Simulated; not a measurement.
# Hf3N2: Y on a Hf site, part 2 of 4

Aim: put Y on a Hf site into a supercell of Hf3N2 (R-3m host), relax it, and see where its spin, its levels and any extra charge sit.

DFT PBE, scalar-relativistic, plane waves, PAW. The steps go on from the part before.

## Step 3: Relaxing the defect cell


Input file input.yaml:

```yaml
crystal:
  lattice:
    - [6.397704, 0.0, 0.0]
    - [-1.599426, -0.923429, -7.754843]
    - [-1.599426, 8.310861, -1.0e-06]
  atoms:
    - { symbol: "Y", position: [0.3569044961, 0.6603253185, 0.7487165694], spin: 0.5 }
    - { symbol: Hf, position: [0.014979198, 0.6621164376, 0.404525321] }
    - { symbol: Hf, position: [0.6808474524, 0.6611074558, 0.0780695774] }
    - { symbol: Hf, position: [0.8596077982, 0.6626008746, 0.7436124715] }
    - { symbol: Hf, position: [0.5207813953, 0.6662640613, 0.4120444714] }
    - { symbol: Hf, position: [0.180387849, 0.6657782908, 0.069609105] }
    - { symbol: Hf, position: [0.816182, 0.338256, 0.926473] }
    - { symbol: Hf, position: [0.4879278219, 0.3417949652, 0.5989385346] }
    - { symbol: Hf, position: [0.149515, 0.338255, 0.259806] }
    - { symbol: Hf, position: [0.3140455914, 0.3436880345, 0.9262082304] }
    - { symbol: Hf, position: [0.9767118388, 0.34446764, 0.5895422082] }
    - { symbol: Hf, position: [0.649515, 0.338255, 0.259806] }
    - { symbol: Hf, position: [0.0, 0.0, 0.0] }
    - { symbol: Hf, position: [0.666667, 1.0e-06, 0.666667] }
    - { symbol: Hf, position: [0.333333, 0.999999, 0.333333] }
    - { symbol: Hf, position: [0.5, 0.0, 0.0] }
    - { symbol: Hf, position: [0.166667, 1.0e-06, 0.666667] }
    - { symbol: Hf, position: [0.833333, 0.999999, 0.333333] }
    - { symbol: "N", position: [0.49007, 0.164252, 0.796028] }
    - { symbol: "N", position: [0.156737, 0.164253, 0.462695] }
    - { symbol: "N", position: [0.823403, 0.164251, 0.129361] }
    - { symbol: "N", position: [0.99007, 0.164252, 0.796028] }
    - { symbol: "N", position: [0.656737, 0.164253, 0.462695] }
    - { symbol: "N", position: [0.323403, 0.164251, 0.129361] }
    - { symbol: "N", position: [0.6789500649, 0.8373955672, 0.8658674418], spin: 0.5 }
    - { symbol: "N", position: [0.3347058216, 0.837121332, 0.5333551345], spin: 0.5 }
    - { symbol: "N", position: [0.00993, 0.835748, 0.203972] }
    - { symbol: "N", position: [0.1762361726, 0.8315953055, 0.8662165707], spin: 0.5 }
    - { symbol: "N", position: [0.843263, 0.835747, 0.537305] }
    - { symbol: "N", position: [0.50993, 0.835748, 0.203972] }
magnetization:
  spin_polarized: true
basis:
  ecutwfc: 420
  fft_grid_basis: typed
kpoints:
  mp_grid: { grid: [2, 2, 2] }
hamiltonian:
  xc: pbe
  pseudopotentials: { kind: paw }
scf:
  occupations: { method: gaussian, width: 0.05 }
output:
  forces: true
  stress: false
  eigenvalues: false
  bader: false
  write_density: false
  volumetric_format: npy
  populations: true
relax:
  adjacent_minimum: "off"
  max_steps: 30
  f_tol: 0.05
```

On the command line:

```sh
dft run input.yaml --threads 4 --pin off --max-ram 10240MiB --backend cpu --events-out ev --progress --plain --runs-dir out
```

What it wrote:

```text
settings of this run that can trade accuracy for cost: output.eigenvalues: false. Do not mix this run's numbers with those of runs without the same settings; the input reference describes each key
Warning: RAYON_NUM_THREADS=4 ignored (pool sized by the plan → 4); use --threads N
Engine: dft, aarch64-unknown-linux-gnu
Pseudopotentials: kind: paw
Pseudopotential: Y, paw, valence charge 11, recommended cutoff 420 eV (normal), Y.paw
Pseudopotential: Hf, paw, valence charge 26, recommended cutoff 420 eV (normal), Hf.paw
Pseudopotential: N, paw, valence charge 5, recommended cutoff 420 eV (normal), N.paw
Functional definition: PBE
  parameter kappa = 0.804
  parameter beta = 0.06672455060314922
  exchange = pbe_x(kappa = kappa, mu = beta*pi^2/3)
  correlation = pbe_c(beta = beta)
Crystal: 30 atoms, lattice volume = 412.328 Å³
Basis set: ecut = 420 eV, 8073 PW (Γ), exchange–correlation on 90×108×120 points (8 copies of the dense FFT grid, shifted against one another)
Bands: 309, of which v1, the nominal top of the filled ones, is band 257 counted from 1 (256 counted from 0)
Symmetry: 1 space group operations
Space group: P1 (ITA 1), of the structure as read, at distance tolerance 7.4e-5 Å
Magnetic group: BNS 1.1 (UNI 1), of the structure as read, at distance tolerance 7.4e-5 Å
k-points: 8
Non-local potential: Y, projectors of the file, l = 0: 3, l = 1: 2, l = 2: 2, l = 3: 1
Non-local potential: Hf, projectors of the file, l = 0: 3, l = 1: 2, l = 2: 2, l = 3: 3
Non-local potential: N, projectors of the file, l = 0: 2, l = 1: 2, l = 2: 1
PAW form: soft (Blöchl's): semilocal exchange-correlation on the pseudo side does not see the compensation charge
PAW one-centre angular grid: Y, 590 points (default); XC on 64 Gauss nodes
PAW one-centre angular grid: Hf, 590 points (default); XC on 64 Gauss nodes
PAW one-centre angular grid: N, 110 points (default); XC on 64 Gauss nodes
Initial density: superposition of atomic densities (chi_scale 0.1, normalization cell, long waves kept (reshape's long-wave potential 0.83 eV rms))
Starting moments: Σ|m| = 2 μB on 4 of 30 sites
Initial wavefunctions: pseudopotential atomic-orbital guess
Functional: x = pbe(κ = 0.804, μ = 0.2195149727645171), c = pbe(β = 0.06672455060314922)
SCF iter   1: F=—  HF=-275790.891609 eV  |F-HF|=—  |Δ(HF+E_count)|=         —  Δρ=4.90e-2 (↑4.90e-2 ↓4.45e-2)  dr2=2.86e2  dr2_m=2.27e-1  M=0.365 μB ∫|m|=0.691 μB  β_m=0.30  ethr=3.10e-3  ⟨swp⟩=5.8  Hψ=14293  notcnv=0  defer=258
Mixer restart at iter 1: flushing history
preconditioner: auto → Kerker (q_TF=auto, 2.829 Å⁻¹)  [metal: Δε(μ)=0.037 eV  Ē_g=17.379 eV  σ=0.050 eV  W_gap=0.37  n_scr=156 (ndim 8)  ℏωp=39.9 eV  f_vac=0.000  D(μ)=8.61/eV (n_scr^D=50)]
spin=Collinear: Kerker preconditioning applied to the charge; magnetization (m = ρ↑ − ρ↓) channel mixes plain (no charge-response kernel on spin).
SCF iter   2: F=—  HF=-275779.312249 eV  |F-HF|=—  |Δ(HF+E_count)|=    1.16e1  Δρ=3.53e-2 (↑3.53e-2 ↓3.29e-2)  dr2=1.84e2  dr2_m=1.49e-1  M=0.179 μB ∫|m|=0.519 μB  β_m=0.65  ethr=3.10e-3  ⟨swp⟩=2.0  Hψ=5832  notcnv=0  defer=718
SCF iter   3: F=—  HF=-275763.622869 eV  |F-HF|=—  |Δ(HF+E_count)|=    1.57e1  Δρ=1.46e-2 (↑1.42e-2 ↓1.46e-2)  dr2=2.09e1  dr2_m=1.32e-3  M=-0.035 μB ∫|m|=0.116 μB  β_m=0.61  ethr=3.10e-3  ⟨swp⟩=3.5  Hψ=9063  notcnv=0  defer=732
SCF iter   4: F=—  HF=-275760.579501 eV  |F-HF|=—  |Δ(HF+E_count)|=    3.04e0  Δρ=7.44e-3 (↑7.44e-3 ↓7.10e-3)  dr2=1.47e0  dr2_m=4.61e-3  M=-0.047 μB ∫|m|=0.084 μB  β_m=0.63  ethr=3.10e-3  ⟨swp⟩=2.3  Hψ=8582  notcnv=0  defer=725
SCF iter   5: F=—  HF=-275760.699798 eV  |F-HF|=—  |Δ(HF+E_count)|=   1.20e-1  Δρ=3.81e-3 (↑3.75e-3 ↓3.81e-3)  dr2=4.68e-1  dr2_m=8.31e-4  M=-0.032 μB ∫|m|=0.051 μB  β_m=0.66  ethr=2.87e-4  ⟨swp⟩=2.0  Hψ=8054  notcnv=0  defer=725
SCF iter   6: F=—  HF=-275760.724425 eV  |F-HF|=—  |Δ(HF+E_count)|=   2.46e-2  Δρ=1.78e-3 (↑1.74e-3 ↓1.78e-3)  dr2=1.42e-1  dr2_m=3.87e-5  M=-0.028 μB ∫|m|=0.036 μB  β_m=0.70  ethr=9.12e-5  ⟨swp⟩=2.0  Hψ=7822  notcnv=0  defer=725
SCF iter   7: F=—  HF=-275760.699529 eV  |F-HF|=—  |Δ(HF+E_count)|=         —  Δρ=6.64e-4 (↑6.56e-4 ↓6.64e-4)  dr2=9.99e-3  dr2_m=1.56e-5  M=-0.031 μB ∫|m|=0.037 μB  β_m=0.70  ethr=2.77e-5  ⟨swp⟩=2.0  Hψ=5855  notcnv=0  defer=725
Mixer restart at iter 7: flushing history
SCF iter   8: F=—  HF=-275760.699486 eV  |F-HF|=—  |Δ(HF+E_count)|=   4.31e-5  Δρ=4.28e-4 (↑4.28e-4 ↓4.27e-4)  dr2=3.72e-3  dr2_m=3.32e-6  M=-0.032 μB ∫|m|=0.037 μB  β_m=0.80  ethr=1.95e-6  ⟨swp⟩=2.1  Hψ=9263  notcnv=0  defer=725
SCF iter   9: F=—  HF=-275760.699585 eV  |F-HF|=—  |Δ(HF+E_count)|=   9.90e-5  Δρ=2.07e-4 (↑2.07e-4 ↓2.04e-4)  dr2=1.17e-3  dr2_m=6.27e-7  M=-0.033 μB ∫|m|=0.038 μB  β_m=0.83  ethr=7.25e-7  ⟨swp⟩=2.0  Hψ=7886  notcnv=0  defer=725
SCF iter  10: F=—  HF=-275760.699121 eV  |F-HF|=—  |Δ(HF+E_count)|=   4.64e-4  Δρ=8.11e-5 (↑8.03e-5 ↓8.11e-5)  dr2=4.48e-4  dr2_m=1.39e-7  M=-0.036 μB ∫|m|=0.041 μB  β_m=0.76  ethr=2.29e-7  ⟨swp⟩=2.1  Hψ=9073  notcnv=0  defer=725
SCF iter  11: F=—  HF=-275760.699067 eV  |F-HF|=—  |Δ(HF+E_count)|=   5.37e-5  Δρ=4.34e-5 (↑4.32e-5 ↓4.34e-5)  dr2=8.46e-5  dr2_m=1.43e-7  M=-0.037 μB ∫|m|=0.043 μB  β_m=0.79  ethr=8.73e-8  ⟨swp⟩=2.1  Hψ=8770  notcnv=0  defer=725
SCF iter  12: F=-275760.699026 eV  HF=-275760.699055 eV  |F-HF|=2.87e-5  |Δ(HF+E_count)|=   1.17e-5  Δρ=1.89e-5 (↑1.89e-5 ↓1.76e-5)  dr2=1.71e-5  dr2_m=1.58e-7  M=-0.040 μB ∫|m|=0.045 μB  ethr=1.22e-8  ⟨swp⟩=3.3  Hψ=19202  notcnv=0
WARN: the starting moments were not kept: the SCF closed with an absolute magnetisation of 4.5e-2 μB, where they sum to 2 μB in size (4 sites). That is at most 0.1 of that sum. Measured as dr2_m measures the in/out step, that magnetisation stands 5.4e-5 eV from none, at or under the dr2_threshold of 6.3e-5 eV: it is no larger than a step whose dr2_m would equal this threshold. The system may hold no moment; this SCF shows only that its start led to no more than that. To try another start: raise the starting moments (crystal.atoms[].spin, magnetization.per_species, magnetization.initial_magnetization, or on a non-collinear deck that types none of these the spinor_matrix: blocks that start its atoms; where the total moment is fixed, keep their sum and leave initial_magnetization as it is; typed ones take the place of any that the run laid by itself, positive ones on a crystal's lanthanoids without a Hubbard term where scf.initial_density.shell_occupations: [] is typed) or, if the notice of its spin-set hold's release reads "site moments contracting" or "site moments show no strong build", lengthen the hold (scf.mixing.spin_hold: { on: { confirm: 4 } }). Each may lead to a state that holds a moment. A second SCF, from the converged charge density, with the starting moments and any scf.initial_density.shell_occupations laid on it anew, would have followed, and was not run: the deck does not ask for one (magnetization.retry_lost_moments is false, the default). To let it run, set magnetization.retry_lost_moments: true and run the deck again, where that key's refused combinations let it; where memory then withholds it, that run's warning says so.
SCF 1 converged in 12 iterations: F = -275760.699026 eV  dr2 = 1.71e-5
relax step   1: F+E_penalty+E_count = -275760.69902642 eV  Δ(F+E_penalty+E_count) = +0.000e0 eV  max|allowed force component| = 1.403e0 eV/Å  Δτ_max = 0.0000 Å  (12 SCF iters, dr2 threshold 6.25e-5 eV, accepted)
[... 17 lines left out ...]
relax step   2: F+E_penalty+E_count = -275760.53247907 eV  Δ(F+E_penalty+E_count) = +1.665e-1 eV  max|allowed force component| = 1.458e0 eV/Å  Δτ_max = 0.1960 Å  (7 SCF iters, dr2 threshold 1.00e-4 eV, rejected (line search))
[... 19 lines left out ...]
relax step   3: F+E_penalty+E_count = -275761.16674557 eV  Δ(F+E_penalty+E_count) = -4.677e-1 eV  max|allowed force component| = 1.757e-1 eV/Å  Δτ_max = 0.0980 Å  (12 SCF iters, accepted)
[... 13 lines left out ...]
relax step   4: F+E_penalty+E_count = -275761.17343264 eV  Δ(F+E_penalty+E_count) = -6.687e-3 eV  max|allowed force component| = 1.177e-1 eV/Å  Δτ_max = 0.0253 Å  (9 SCF iters, accepted)
[... 13 lines left out ...]
relax step   5: F+E_penalty+E_count = -275761.17512184 eV  Δ(F+E_penalty+E_count) = -1.689e-3 eV  max|allowed force component| = 9.698e-2 eV/Å  Δτ_max = 0.0185 Å  (9 SCF iters, accepted)
[... 9 lines left out ...]
relax step   6: F+E_penalty+E_count = -275761.17799763 eV  Δ(F+E_penalty+E_count) = -2.876e-3 eV  max|allowed force component| = 9.786e-3 eV/Å  Δτ_max = 0.0099 Å  (5 SCF iters, dr2 threshold 4.22e-6 eV, accepted)
[... 9 lines left out ...]
relax step   7: F+E_penalty+E_count = -275761.17799825 eV  Δ(F+E_penalty+E_count) = -6.252e-7 eV  max|allowed force component| = 9.767e-3 eV/Å  Δτ_max = 0.0000 Å  (4 SCF iters, accepted)
SCF converged after 4 iterations
Magnetization: -0.0000 μB (256.5000 up, 256.5000 down)
Absolute magnetization: 0.0000 μB (∫|ρ↑−ρ↓|, with the PAW one-centre terms)
Spin contamination: 0.0000 ħ² per cell (⟨S²⟩ above its minimum at these occupations)
Per-site moments (μB) at R_I (Å): [(-1.0046582219336084e-8, 0.970066317586521), (-1.064793523793157e-7, 0.9338932708588982), (4.06968143016238e-8, 0.93038984338131), (-3.347776189162329e-8, 0.9358125091701754), (-5.545107310199098e-8, 0.9287803556802142), (-1.8477206757637554e-9, 0.9288468996945719), (-4.774051828388868e-8, 0.937101812703053), (-1.4693078575964643e-7, 0.9195209188392077), (-5.179247344750011e-9, 0.9386858642648249), (8.253336480364082e-8, 0.9207831784683301), (4.030762519475328e-8, 0.9184953399861697), (3.091103362177812e-8, 0.9296328889680907), (-4.038062858161827e-9, 0.9143129400079479), (-4.092489934069209e-9, 0.9284036793606042), (3.443830743304686e-9, 0.9137298564566217), (1.7109908430317155e-8, 0.9239291154812914), (2.993612637490131e-9, 0.928535304151794), (1.2537887569985733e-8, 0.9275150758057377), (-3.9871375663560824e-8, 0.9239291154812914), (-1.366215418270285e-8, 0.9263437915348304), (-8.145604810243921e-9, 0.9274428431299309), (-2.0166354534891556e-8, 0.9231215456673941), (-2.198418899796363e-8, 0.9184953399861697), (-6.275855839691882e-8, 0.9207831784683301), (-5.0784197586890284e-9, 0.9143129400079479), (1.717110101193138e-8, 0.9137298564566217), (1.5719615825574904e-8, 0.9288468996945719), (-2.375124677597348e-8, 0.9167911878972942), (-4.868019053670067e-9, 0.9287803556802142), (-5.35752322678136e-8, 0.9303152845189143)]
Free energy (F): -275761.177998 eV
Harris-Foulkes:  -275761.177998 eV  (|F-HF|=5.05e-8)
Internal energy: -275761.168195 eV  (E = F + TS)
E sigma→0 (E₀):  -275761.173097 eV
Entropy (-TS):   -0.009803 eV (-0.327 meV/atom)
Fermi energy:    21.627628 eV
--- Per-component energies (eV) ---
  E_band       = 2045.957206
  E_kinetic    = 9114.369184
  E_local      = -86282.816939  (includes V_loc(G=0)·N_el)
  E_nonlocal   = -20550.276921
  E_hartree    = 40770.500658
  E_xc         = -6019.334574
  E_vxc        = -5675.263662  (∫ρ·V_xc dr)
  E_paw        = -122125.920458  (= ΣΔE_a)
  E_vpaw       = 23898.934973  (= ΣTr[D̂ρ^β])
  E_aug_tail   = 0.001137  (compensation charges beyond the density's cutoff)
  E_ewald      = -90667.690282
  E_smearing   = -0.009803  (= −TS)
  E_closure    = 0.000000  (closes the sum)
  Σ components = -275761.177998   (vs F -275761.177998, Δ=0.00e0)
--- Forces (eV/Å), atoms counted from 1 ---
  atom   1  Y     -0.00467947    -0.00191187    -0.00848160
  atom   2  Hf    -0.00318976     0.00031797     0.00213349
  atom   3  Hf    -0.00062339     0.00228727     0.00487785
  atom   4  Hf    -0.00511280     0.00381408    -0.00099781
  atom   5  Hf    -0.00105602     0.00233609     0.00292657
  atom   6  Hf    -0.00300485    -0.00045534    -0.00089994
  atom   7  Hf     0.00045521    -0.00325261    -0.00059463
  atom   8  Hf     0.00435456    -0.00369880     0.00208097
  atom   9  Hf     0.00028869    -0.00238700     0.00020774
  atom  10  Hf     0.00230746    -0.00280952     0.00248810
  atom  11  Hf     0.00186017    -0.00795402    -0.00112748
  atom  12  Hf     0.00660108    -0.00074956    -0.00016806
  atom  13  Hf     0.00127712     0.00250764     0.00545762
  atom  14  Hf     0.00005839    -0.00445965     0.00024198
  atom  15  Hf    -0.00139737     0.00122988    -0.00078268
  atom  16  Hf     0.00314509     0.00024496    -0.00032049
  atom  17  Hf    -0.00084318    -0.00002800    -0.00134360
  atom  18  Hf    -0.00143429    -0.00088425     0.00081949
  atom  19  N     -0.00898668     0.00419083    -0.00275273
  atom  20  N     -0.00170034     0.00661623     0.00215525
  atom  21  N     -0.00754291     0.00233942    -0.00357181
  atom  22  N     -0.00866327     0.00469228     0.00268974
  atom  23  N     -0.00086567     0.00658284     0.00239008
  atom  24  N     -0.00237246     0.00563614     0.00116423
  atom  25  N      0.00256457    -0.00463098    -0.00430050
  atom  26  N      0.00510560    -0.00308296    -0.00189548
  atom  27  N      0.00976690    -0.00271061     0.00173177
  atom  28  N      0.00054497    -0.00134147     0.00018548
  atom  29  N      0.00587699     0.00027888    -0.00070512
  atom  30  N      0.00726241    -0.00268976    -0.00354773
  max |Σ_I F_I| component: 6.07e-5 eV/Å
--- Relaxed structure (7 steps of the walk, 6 accepted, 0 SCFs on fresh bases) ---
  F+E_penalty+E_count = -275761.17799825 eV   max|allowed force component| = 9.767e-3 eV/Å
  atoms:
    - { symbol: Y, position: [0.34958330073244737, 0.6561486557174656, 0.7408508330436213] }
    - { symbol: Hf, position: [0.01705806690134365, 0.6634628412500418, 0.4076825558596668] }
    - { symbol: Hf, position: [0.6860137882378263, 0.6637023682444727, 0.07723151987905394] }
    - { symbol: Hf, position: [0.8518295426941873, 0.6637025616478835, 0.7413843093069555] }
    - { symbol: Hf, position: [0.519042519633979, 0.6653402533423336, 0.40764496901932556] }
    - { symbol: Hf, position: [0.1845522925974208, 0.6647310802738273, 0.07652202700883705] }
    - { symbol: Hf, position: [0.8155275789812468, 0.34054200917264144, 0.9234711185541217] }
    - { symbol: Hf, position: [0.48269060576646927, 0.3319756015809117, 0.5891646431602133] }
    - { symbol: Hf, position: [0.14929107648978787, 0.3414791359283955, 0.260413347500319] }
    - { symbol: Hf, position: [0.31465322258650685, 0.33284346147524385, 0.9273964575238292] }
    - { symbol: Hf, position: [0.976966826298908, 0.33148567232041487, 0.5894085363503012] }
    - { symbol: Hf, position: [0.6498436370127887, 0.33990508983860823, 0.25802573928725275] }
    - { symbol: Hf, position: [0.0003669529007550175, 0.004178985402255077, 0.0016557227946922732] }
    - { symbol: Hf, position: [0.6668827887591002, -5.728997090992029e-5, 0.6677575972011195] }
    - { symbol: Hf, position: [0.3330878626227391, 1.00219165461373, 0.332084902600859] }
    - { symbol: Hf, position: [0.5009342443225925, 0.0012193401345226445, 0.00022307954186888244] }
    - { symbol: Hf, position: [0.16601602573346722, -0.0011155614781704648, 0.6667431463620604] }
    - { symbol: Hf, position: [0.8334221295183799, 1.0007039479536486, 0.3331947096307064] }
    - { symbol: N, position: [0.4910867184781627, 0.16613193140532911, 0.7972898398669302] }
    - { symbol: N, position: [0.157031555872734, 0.16638988609322936, 0.46252060354236385] }
    - { symbol: N, position: [0.8238781806492896, 0.16969953989003825, 0.13074595834839742] }
    - { symbol: N, position: [0.9903836886190669, 0.16657358638615288, 0.7971121953740501] }
    - { symbol: N, position: [0.6568228092283437, 0.16637937441367848, 0.46203878350981387] }
    - { symbol: N, position: [0.325494314295932, 0.1693279296882459, 0.13027055125792492] }
    - { symbol: N, position: [0.683506752013934, 0.8373825885471013, 0.8744424569822262] }
    - { symbol: N, position: [0.3422953167861157, 0.8375514812701685, 0.5315940688553369] }
    - { symbol: N, position: [0.009567326576292445, 0.8344019437780552, 0.2030436583906094] }
    - { symbol: N, position: [0.17220628354718018, 0.8380548946003002, 0.8743079308981871] }
    - { symbol: N, position: [0.8419869643910771, 0.833532835820073, 0.5363884701734213] }
    - { symbol: N, position: [0.5088181279519248, 0.8339104836603087, 0.20359790407593376] }
--- Löwdin populations: 30 sites ---
  site symbol       q [e]    m [muB]
     0      Y     10.8813    -0.0000
     1     Hf     25.5724    -0.0000
     2     Hf     25.5643     0.0000
     3     Hf     25.5539    -0.0000
     4     Hf     25.5690    -0.0000
     5     Hf     25.5613    -0.0000
     6     Hf     25.5958    -0.0000
     7     Hf     25.5735    -0.0000
     8     Hf     25.6053    -0.0000
     9     Hf     25.5640     0.0000
    10     Hf     25.5774     0.0000
    11     Hf     25.5953     0.0000
    12     Hf     25.2718    -0.0000
    13     Hf     25.2710     0.0000
    14     Hf     25.2803     0.0000
    15     Hf     25.2635     0.0000
    16     Hf     25.2656     0.0000
    17     Hf     25.2857     0.0000
    18      N      5.6543    -0.0000
    19      N      5.6517    -0.0000
    20      N      5.6571    -0.0000
    21      N      5.6528    -0.0000
    22      N      5.6395    -0.0000
    23      N      5.6488    -0.0000
    24      N      5.6516    -0.0000
    25      N      5.6507     0.0000
    26      N      5.6559     0.0000
    27      N      5.6525    -0.0000
    28      N      5.6496    -0.0000
    29      N      5.6533    -0.0000
  spilling = 0.002594 (of n_electrons = 513.000000)
settings of this run that can trade accuracy for cost: output.eigenvalues: false. Do not mix this run's numbers with those of runs without the same settings; the input reference describes each key
```

Wall time 11 min (4 threads of Arm Neoverse N1, shared host); peak memory 3.3 GiB.

| step | energy from step 1 (eV) | largest force component (eV/Å) |
| --- | --- | --- |
| 1 | 0.000 | 1.403 |
| 2 | 0.167 | 1.458 |
| 3 | -0.468 | 0.176 |
| 4 | -0.474 | 0.118 |
| 5 | -0.476 | 0.097 |
| 6 | -0.479 | 0.010 |
| 7 | -0.479 | 0.010 |

[end of part 2 of 4]
